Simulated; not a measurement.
# C (Diamond): a point defect seen from the nuclei (Ni on a C site), part 4 of 4

Wanted: the field gradients around Ni on a C site in C (Diamond), cell charge -2, before and after the neighbours move. The cell is a supercell built from a structure deposited in the COD. Planned: a single point, then a relaxation, then a check of total_charge with xc with accuracy, then r2SCAN.

DFT, PBE, plane-wave PAW, default files, scalar-relativistic, as far as a step names no other. The steps go on from the part before.

### 5 R2SCAN at the relaxed positions

The input, input.yaml:

```yaml
crystal:
  lattice:
    - [0.0, 5.35011, 5.35011]
    - [5.35011, 0.0, 5.35011]
    - [5.35011, 5.35011, 0.0]
  atoms:
    - { symbol: Ni, position: [0.0, 0.0, 0.0], spin: 2.0 }
    - { symbol: C, position: [0.0019576976, 0.0019576976, 0.3329057575] }
    - { symbol: C, position: [0.0019576976, 0.0019576976, 0.6631788473] }
    - { symbol: C, position: [0.0019576976, 0.3329057575, 0.0019576976] }
    - { symbol: C, position: [-0.0002033979, 0.3334011326, 0.3334011326] }
    - { symbol: C, position: [0.0019576976, 0.3329057575, 0.6631788473] }
    - { symbol: C, position: [0.0019576976, 0.6631788473, 0.0019576976] }
    - { symbol: C, position: [0.0019576976, 0.6631788473, 0.3329057575] }
    - { symbol: C, position: [0.0008969143, 0.6663676952, 0.6663676952] }
    - { symbol: C, position: [0.3329057575, 0.0019576976, 0.0019576976] }
    - { symbol: C, position: [0.3334011326, -0.0002033979, 0.3334011326] }
    - { symbol: C, position: [0.3329057575, 0.0019576976, 0.6631788473] }
    - { symbol: C, position: [0.3334011326, 0.3334011326, -0.0002033979] }
    - { symbol: C, position: [0.3334011326, 0.3334011326, 0.3334011326] }
    - { symbol: C, position: [0.3331369967, 0.3331369967, 0.6668630033] }
    - { symbol: C, position: [0.3329057575, 0.6631788473, 0.0019576976] }
    - { symbol: C, position: [0.3331369967, 0.6668630033, 0.3331369967] }
    - { symbol: C, position: [0.3331369967, 0.6668630033, 0.6668630033] }
    - { symbol: C, position: [0.6631788473, 0.0019576976, 0.0019576976] }
    - { symbol: C, position: [0.6631788473, 0.0019576976, 0.3329057575] }
    - { symbol: C, position: [0.6663676952, 0.0008969143, 0.6663676952] }
    - { symbol: C, position: [0.6631788473, 0.3329057575, 0.0019576976] }
    - { symbol: C, position: [0.6668630033, 0.3331369967, 0.3331369967] }
    - { symbol: C, position: [0.6668630033, 0.3331369967, 0.6668630033] }
    - { symbol: C, position: [0.6663676952, 0.6663676952, 0.0008969143] }
    - { symbol: C, position: [0.6668630033, 0.6668630033, 0.3331369967] }
    - { symbol: C, position: [0.6663676952, 0.6663676952, 0.6663676952] }
    - { symbol: C, position: [0.0945443389, 0.0945443389, 0.0945443389] }
    - { symbol: C, position: [0.0820653245, 0.0820653245, 0.4179346755] }
    - { symbol: C, position: [0.0945443389, 0.0945443389, 0.7163669832] }
    - { symbol: C, position: [0.0820653245, 0.4179346755, 0.0820653245] }
    - { symbol: C, position: [0.0820653245, 0.4179346755, 0.4179346755] }
    - { symbol: C, position: [0.0834346726, 0.4157592222, 0.7504030526] }
    - { symbol: C, position: [0.0945443389, 0.7163669832, 0.0945443389] }
    - { symbol: C, position: [0.0834346726, 0.7504030526, 0.4157592222] }
    - { symbol: C, position: [0.0834346726, 0.7504030526, 0.7504030526] }
    - { symbol: C, position: [0.4179346755, 0.0820653245, 0.0820653245] }
    - { symbol: C, position: [0.4179346755, 0.0820653245, 0.4179346755] }
    - { symbol: C, position: [0.4157592222, 0.0834346726, 0.7504030526] }
    - { symbol: C, position: [0.4179346755, 0.4179346755, 0.0820653245] }
    - { symbol: C, position: [0.4166622848, 0.4166622848, 0.4166622848] }
    - { symbol: C, position: [0.4166622848, 0.4166622848, 0.7500131457] }
    - { symbol: C, position: [0.4157592222, 0.7504030526, 0.0834346726] }
    - { symbol: C, position: [0.4166622848, 0.7500131457, 0.4166622848] }
    - { symbol: C, position: [0.4157592222, 0.7504030526, 0.7504030526] }
    - { symbol: C, position: [0.7163669832, 0.0945443389, 0.0945443389] }
    - { symbol: C, position: [0.7504030526, 0.0834346726, 0.4157592222] }
    - { symbol: C, position: [0.7504030526, 0.0834346726, 0.7504030526] }
    - { symbol: C, position: [0.7504030526, 0.4157592222, 0.0834346726] }
    - { symbol: C, position: [0.7500131457, 0.4166622848, 0.4166622848] }
    - { symbol: C, position: [0.7504030526, 0.4157592222, 0.7504030526] }
    - { symbol: C, position: [0.7504030526, 0.7504030526, 0.0834346726] }
    - { symbol: C, position: [0.7504030526, 0.7504030526, 0.4157592222] }
    - { symbol: C, position: [0.75, 0.75, 0.75] }
magnetization:
  spin_polarized: true
total_charge: -2
kpoints:
  mp_grid: { grid: [3, 3, 3] }
scf:
  occupations: { method: fermi_dirac, width: 0.01 }
hamiltonian:
  xc: r2scan
  pseudopotentials: { kind: paw }
output:
  forces: true
  stress: true
  populations: true
  efg: { quadrupole_moments_barn: { Ni: 0.162 }, contact_densities: true }
```

On the command line:

```
> dft run input.yaml --threads 1 --pin off --max-ram 3072MiB --backend cpu --events-out ev --progress --plain --runs-dir out
```

The log of the run:

```text
Warning: RAYON_NUM_THREADS=1 ignored (pool sized by the plan → 1); use --threads N
Engine: dft, aarch64-unknown-linux-gnu
Pseudopotentials: kind: paw
Pseudopotential: Ni, paw, valence charge 18, recommended cutoff 500 eV (meta_gga), Ni.paw
Pseudopotential: C, paw, valence charge 4, recommended cutoff 500 eV (meta_gga), C.paw
Functional definition: r2SCAN
  parameter k0 = 0.174
  parameter k1 = 0.065
  parameter a1 = 4.9479
  exchange = r2scan_x(k0 = k0, k1 = k1, a1 = a1)
  correlation = r2scan_c
Crystal: 54 atoms, lattice volume = 306.280 Å³
Basis set: ecut = 500 eV, 7799 PW (Γ), exchange–correlation on 240×240×240 points (64 copies of the dense FFT grid, shifted against one another)
Bands: 171, of which v1, the nominal top of the filled ones, is band 116 counted from 1 (115 counted from 0)
Symmetry: 24 space group operations
Space group: F-43m (ITA 216), of the structure as read, at distance tolerance 6.7e-5 Å
Magnetic group: BNS 216.74 (UNI 1576), of the structure as read, at distance tolerance 6.7e-5 Å
k-points: 4 of 27 (time reversal used)
Non-local potential: Ni, projectors of the file, l = 0: 3, l = 1: 2, l = 2: 3, l = 3: 1
Non-local potential: C, projectors of the file, l = 0: 2, l = 1: 2, l = 2: 1
PAW form: soft (Blöchl's): semilocal exchange-correlation on the pseudo side does not see the compensation charge
PAW frozen core: Ni, regenerated for the run's functional (the file was generated under x = pbe(κ = 0.804, μ = 0.2195149727645171), c = pbe(β = 0.06672455060314922))
PAW frozen core: C, regenerated for the run's functional (the file was generated under x = pbe(κ = 0.804, μ = 0.2195149727645171), c = pbe(β = 0.06672455060314922))
PAW one-centre angular grid: Ni, 590 points (default); XC on 160 Gauss nodes
PAW one-centre angular grid: C, 302 points (default); XC on 239 of its mesh's 2573 points in the sphere
Initial density: superposition of atomic densities (chi_scale 0.1, normalization cell, long waves kept (reshape's long-wave potential 0.24 eV rms))
Starting moments: Σ|m| = 2 μB on 1 of 54 sites
Initial wavefunctions: pseudopotential atomic-orbital guess
Functional: x = r2scan, c = r2scan; τ floored in thin density (d = 2e-4 eV/Å³)
SCF iter   1: F=—  HF=-19139.121529 eV  |F-HF|=—  |Δ(HF+E_count)|=         —  Δρ=7.38e-2 (↑7.10e-2 ↓7.38e-2)  dr2=5.54e1  dr2_τ=3.51e0  dr2_m=5.43e-1  M=2.000 μB ∫|m|=2.016 μB  β_m=1.00  ethr=3.10e-3  ⟨swp⟩=6.0  Hψ=5904  notcnv=0  defer=127
Mixer restart at iter 1: flushing history
preconditioner: auto → Resta (q_TF=auto, 2.605 Å⁻¹)  ε∞=4.2  [insulator: Δε(μ)=0.064 eV  Ē_g=17.863 eV  σ=0.010 eV  W_gap=0.89  n_scr=88 (ndim 8)  ℏωp=31.8 eV  f_vac=0.000  D(μ)=4.04/eV (n_scr^D=14)  ε∞_Penn≈4.2]
spin=Collinear: Resta preconditioning applied to the charge; magnetization (m = ρ↑ − ρ↓) channel mixes plain (no charge-response kernel on spin).
SCF iter   2: F=—  HF=-19137.714744 eV  |F-HF|=—  |Δ(HF+E_count)|=    1.41e0  Δρ=5.13e-2 (↑5.13e-2 ↓5.12e-2)  dr2=2.78e1  dr2_τ=1.24e-1  dr2_m=1.55e-2  M=2.000 μB ∫|m|=2.064 μB  β_m=1.00  ethr=3.10e-3  ⟨swp⟩=2.5  Hψ=2567  notcnv=0  defer=381  κ⁻¹=1.0e0(r=1)
[... 14 lines left out ...]
SCF iter  16: F=—  HF=-19137.124908 eV  |F-HF|=—  |Δ(HF+E_count)|=   4.74e-8  Δρ=2.86e-6 (↑1.07e-6 ↓2.86e-6)  dr2=3.66e-8  dr2_τ=5.06e-11  dr2_m=2.50e-9  M=1.996 μB ∫|m|=2.104 μB  β_m=1.00  ethr=4.70e-12  ⟨swp⟩=2.1  Hψ=2299  notcnv=0  defer=381  κ⁻¹=2.0e-6(r=8)
SCF iter  17: F=—  HF=-19137.124908 eV  |F-HF|=—  |Δ(HF+E_count)|=   3.60e-8  Δρ=4.04e-6 (↑1.25e-6 ↓4.04e-6)  dr2=7.20e-8  dr2_τ=1.21e-10  dr2_m=5.74e-9  M=1.996 μB ∫|m|=2.104 μB  β_m=1.00  ethr=4.70e-12  ⟨swp⟩=14.6  Hψ=8465  notcnv=0  κ⁻¹=2.9e-7(r=8)
SCF iter  18: F=-19137.124908 eV  HF=-19137.124908 eV  |F-HF|=1.42e-9  |Δ(HF+E_count)|=   3.30e-9  Δρ=8.35e-7 (↑2.88e-7 ↓8.35e-7)  dr2=3.76e-9  dr2_τ=4.50e-12  dr2_m=2.41e-10  M=1.996 μB ∫|m|=2.104 μB  ethr=4.70e-12  ⟨swp⟩=3.4  Hψ=3279  notcnv=0
SCF 1 converged in 18 iterations: F = -19137.124908 eV  dr2 = 3.76e-9
Symmetry: 8 space group operations
k-points: 6 of 27 (time reversal used)
[... 101 lines left out ...]
  atom  34  C  V_zz =    -5.113223   η = 0.0000   by run symmetry: allowed
            electrostatic potential = -421.757736 V   contact ρ = 863.616262 e/Å³   contact ρ_s (e/Å³): all electrons +0.116937, valence +0.280459
  atom  35  C  V_zz =    +0.266680   η = 0.0808   by run symmetry: allowed
            electrostatic potential = -419.155008 V   contact ρ = 864.283958 e/Å³   contact ρ_s (e/Å³): all electrons +0.034514, valence +0.042395
  atom  36  C  V_zz =    +0.266680   η = 0.0808   by run symmetry: allowed
            electrostatic potential = -419.155008 V   contact ρ = 864.283958 e/Å³   contact ρ_s (e/Å³): all electrons +0.034514, valence +0.042395
  atom  37  C  V_zz =    +0.822120   η = 0.7559   by run symmetry: allowed
            electrostatic potential = -419.659602 V   contact ρ = 864.487771 e/Å³   contact ρ_s (e/Å³): all electrons +0.134789, valence +0.164069
  atom  38  C  V_zz =    +0.822120   η = 0.7559   by run symmetry: allowed
            electrostatic potential = -419.659602 V   contact ρ = 864.487771 e/Å³   contact ρ_s (e/Å³): all electrons +0.134789, valence +0.164069
  atom  39  C  V_zz =    +0.266680   η = 0.0808   by run symmetry: allowed
            electrostatic potential = -419.155008 V   contact ρ = 864.283958 e/Å³   contact ρ_s (e/Å³): all electrons +0.034514, valence +0.042395
  atom  40  C  V_zz =    +0.822120   η = 0.7559   by run symmetry: allowed
            electrostatic potential = -419.659602 V   contact ρ = 864.487771 e/Å³   contact ρ_s (e/Å³): all electrons +0.134789, valence +0.164069
  atom  41  C  V_zz =    -0.143422   η = 0.0000   by run symmetry: allowed
            electrostatic potential = -418.959358 V   contact ρ = 864.222695 e/Å³   contact ρ_s (e/Å³): all electrons +0.002902, valence +0.006801
  atom  42  C  V_zz =    -0.143422   η = 0.0000   by run symmetry: allowed
            electrostatic potential = -418.959358 V   contact ρ = 864.222695 e/Å³   contact ρ_s (e/Å³): all electrons +0.002902, valence +0.006801
  atom  43  C  V_zz =    +0.266680   η = 0.0808   by run symmetry: allowed
            electrostatic potential = -419.155008 V   contact ρ = 864.283958 e/Å³   contact ρ_s (e/Å³): all electrons +0.034514, valence +0.042395
  atom  44  C  V_zz =    -0.143422   η = 0.0000   by run symmetry: allowed
            electrostatic potential = -418.959358 V   contact ρ = 864.222695 e/Å³   contact ρ_s (e/Å³): all electrons +0.002902, valence +0.006801
  atom  45  C  V_zz =    +0.266680   η = 0.0808   by run symmetry: allowed
            electrostatic potential = -419.155008 V   contact ρ = 864.283958 e/Å³   contact ρ_s (e/Å³): all electrons +0.034514, valence +0.042395
  atom  46  C  V_zz =    -5.113223   η = 0.0000   by run symmetry: allowed
            electrostatic potential = -421.757736 V   contact ρ = 863.616262 e/Å³   contact ρ_s (e/Å³): all electrons +0.116937, valence +0.280459
  atom  47  C  V_zz =    +0.266680   η = 0.0808   by run symmetry: allowed
            electrostatic potential = -419.155008 V   contact ρ = 864.283958 e/Å³   contact ρ_s (e/Å³): all electrons +0.034514, valence +0.042395
  atom  48  C  V_zz =    +0.266680   η = 0.0808   by run symmetry: allowed
            electrostatic potential = -419.155008 V   contact ρ = 864.283958 e/Å³   contact ρ_s (e/Å³): all electrons +0.034514, valence +0.042395
  atom  49  C  V_zz =    +0.266680   η = 0.0808   by run symmetry: allowed
            electrostatic potential = -419.155008 V   contact ρ = 864.283958 e/Å³   contact ρ_s (e/Å³): all electrons +0.034514, valence +0.042395
  atom  50  C  V_zz =    -0.143422   η = 0.0000   by run symmetry: allowed
            electrostatic potential = -418.959358 V   contact ρ = 864.222695 e/Å³   contact ρ_s (e/Å³): all electrons +0.002902, valence +0.006801
  atom  51  C  V_zz =    +0.266680   η = 0.0808   by run symmetry: allowed
            electrostatic potential = -419.155008 V   contact ρ = 864.283958 e/Å³   contact ρ_s (e/Å³): all electrons +0.034514, valence +0.042395
  atom  52  C  V_zz =    +0.266680   η = 0.0808   by run symmetry: allowed
            electrostatic potential = -419.155008 V   contact ρ = 864.283958 e/Å³   contact ρ_s (e/Å³): all electrons +0.034514, valence +0.042395
  atom  53  C  V_zz =    +0.266680   η = 0.0808   by run symmetry: allowed
            electrostatic potential = -419.155008 V   contact ρ = 864.283958 e/Å³   contact ρ_s (e/Å³): all electrons +0.034514, valence +0.042395
  atom  54  C  V_zz =    -0.000000   η = 0.0000   by run symmetry: forbidden
            electrostatic potential = -418.951977 V   contact ρ = 864.318454 e/Å³   contact ρ_s (e/Å³): all electrons -0.001423, valence -0.000030
--- Band table (eV; the first three rows and the last of 8) ---
[... 4 lines left out ...]
--- Löwdin populations: 54 sites ---
  site symbol       q [e]    m [muB]
[... 54 lines left out ...]
  spilling = 0.004764 (of n_electrons = 232.000000)
```

Wall time 6.8 min (1 thread of Arm Neoverse V1, shared host); peak memory 1.7 GiB.

The run ends with no gap over 0.1 eV on the mesh, largest force 0.307 eV/Å, pressure 7.5 GPa, net moment 2.00 μB.

What changed since step 3 (V_zz in 10²¹ V/m²):

| site | atoms | V_zz, PBE relaxed | V_zz, r2SCAN | η, PBE relaxed | η, r2SCAN | m, PBE relaxed (μB) | m, r2SCAN (μB) |
| --- | --- | --- | --- | --- | --- | --- | --- |
| Ni | 1 | 0.00 | 0.00 | – | – | 0.22 | 0.77 |
| C28 | 28, 30, 34, … | -4.49 | -5.11 | 0.00 | 0.00 | 0.02 | 0.08 |
| C2 | 2, 3, 4, … | -1.04 | -1.12 | 0.38 | 0.39 | 0.00 | 0.00 |
| C33 | 33, 35, 36, … | 0.25 | 0.27 | 0.05 | 0.08 | 0.00 | 0.01 |
| C15 | 15, 17, 18, … | -0.17 | -0.17 | 0.82 | 0.81 | 0.00 | 0.00 |
| C29 | 29, 31, 32, … | 0.77 | 0.82 | 0.59 | 0.76 | 0.01 | 0.02 |
| C5 | 5, 11, 13, … | 0.19 | 0.21 | 0.00 | 0.00 | 0.00 | 0.00 |
| C9 | 9, 21, 25, … | 0.13 | 0.15 | 0.00 | 0.00 | 0.00 | 0.00 |
| C41 | 41, 42, 44, … | -0.13 | -0.14 | 0.00 | 0.00 | 0.00 | 0.00 |
| C54 | 54 | 0.00 | 0.00 | – | – | 0.00 | 0.00 |

The sizes of the gradients above 0.15 moved by 8 % in the median, 14 % at the site that moves most (small gradients counted from 0.15; C28, -4.49 to -5.11). The cutoff follows the datasets, from 420 to 500 eV.

### 6 Results

This closing draws on all 4 parts.

| quantity | value |
| --- | --- |
| state (step 3) | no gap over 0.1 eV on the mesh, largest force 0.003 eV/Å, pressure 11.1 GPa, net moment 0.61 μB |
| V_zz by site, step 3 (10²¹ V/m²) | Ni 0.00, C28 -4.49, C2 -1.04, C33 0.25, C15 -0.17, C29 0.77, C5 0.19, C9 0.13, … |
| step 3 (ions relaxed) against step 2 | 23 % in the median, 66 % at the site that moves most (small gradients counted from 0.15; C29, 0.46 to 0.77) |
| step 4 (total_charge = -1, hamiltonian.xc = revpbe, accuracy = high) against step 2, before relaxation | 51 % in the median, 54 % at the site that moves most (small gradients counted from 0.15; C29, 0.46 to -0.21), with a change of sign at C29 |
| step 5 (r2SCAN) against step 3 | 8 % in the median, 14 % at the site that moves most (small gradients counted from 0.15; C28, -4.49 to -5.11) |

In words: Site C28 (3 C at 1.48 Å, 1 Ni at 1.75 Å) carries the largest gradient. The net moment, 0.61 μB, is not a whole number, so some states are partly filled and this isn't the spin of an isolated centre. The relaxation kept the symmetry F-43m, so a distorted place of lower energy may have been missed. With states at the Fermi level, this mesh doesn't settle the gradients near the defect. Relaxing moved atoms by up to 0.21 Å and single gradients by up to 66 % at the worst site (23 % in the median) (gradients over 0.15 counted), so at some sites the starting positions were a poor guide. Going from PBE relaxed to r2SCAN moves the gradients by up to 14 %. The spin state changed too (net moment 0.61 to 2.00 μB). The defect repeats with the cell of 54 atoms, so it feels its images: sites between two images don't show the values beside a lone defect, and zeros or small values of η there can come from the images' arrangement. The relaxation keeps the site symmetry -43m of the start, so the impurity can't leave its site; a distortion that would localise the carrier isn't explored. A uniform background compensates the cell's charge. The defect cell has no gap above 0.1 eV on its mesh, so the values hang on the smearing and the k-mesh. The cell keeps the host's lattice, where the PBE pressure is 11 GPa (in a charged cell this depends on the convention for the mean potential).
